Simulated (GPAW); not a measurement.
Here is a GPAW 26.7.0 calculation.

run.py

```python
from ase import Atoms
from ase.dft.bandgap import bandgap
from ase.io import write
from ase.units import GPa
from ase.parallel import parprint
from gpaw import GPAW, PW

atoms = Atoms(['Te', 'Te', 'Te', 'Sn', 'Sn', 'In'],
              cell=[[4.4597048946, 0.0, 0.0],
                    [-2.2298524473, 3.8622177321, 0.0],
                    [0.0, 0.0, 11.00148417]],
              scaled_positions=[[0.0, 0.0, 0.5],
                                [0.6666666667, 0.3333333333, 0.83424282],
                                [0.3333333333, 0.6666666667, 0.16575718],
                                [0.6666666667, 0.3333333333, 0.33133333],
                                [0.3333333333, 0.6666666667, 0.66866667],
                                [0.0, 0.0, 0.0]],
              pbc=True)

calc = GPAW(mode=PW(600),
            xc='MGGA_X_R2SCAN+MGGA_C_R2SCAN',
            kpts={'size': (5, 5, 2), 'gamma': True},
            occupations={'name': 'fermi-dirac', 'width': 0.05},
            nbands=47,
            convergence={'density': 1e-05, 'energy': 1e-05},
            maxiter=150,
            txt='gpaw.txt')
atoms.calc = calc
energy = atoms.get_potential_energy()
forces = atoms.get_forces()
stress = atoms.get_stress()
calc.write('gs.gpw')
write('result.traj', atoms)
parprint(f'Energy: {energy:.6f} eV')
parprint('Forces (eV/A):')
parprint(forces.round(4))
parprint('Stress (GPa):', (stress / GPa).round(3))
parprint('Fermi level:', round(calc.get_fermi_level(), 4), 'eV')
parprint(f'Gap: {bandgap(calc)[0]:.4f} eV, direct: {bandgap(calc, direct=True)[0]:.4f} eV')

path = atoms.cell.bandpath('GMKGALHA,LM,KH', npoints=100, eps=1e-4)
bs_calc = calc.fixed_density(kpts=path, symmetry='off', nbands=78,
                             convergence={'bands': 'CBM+6.0', 'eigenstates': 1e-6}, txt='bands.txt')
bs = bs_calc.band_structure()
bs.write('bs.json')
parprint(f'Gap on the path: {bandgap(bs_calc)[0]:.4f} eV')
```

Potentials or basis: GPAW PAW data sets (gpaw-data 1.2.1), pw.

The run is started by

```bash
$ OMP_NUM_THREADS=1 mpirun -n 4 gpaw python run.py
```

(1) What does it give for the band gap along the path?

(2) What does it give for the pressure?

## Answers

(1) none (metal or under the smearing width).

(2) -0.4 GPa.

Caveat: the PAW data sets were made with another functional, which shifts forces and pressure a little; spin-orbit coupling is left out, which moves the levels of the heavy elements.

Run time: the r2SCAN band structure behind this (6 atoms in its input) took 24 min (wall time) on 4 MPI ranks of Intel Xeon at 2.5 GHz (Skylake/Cascade Lake). The host was shared with other jobs, which can slow a run.
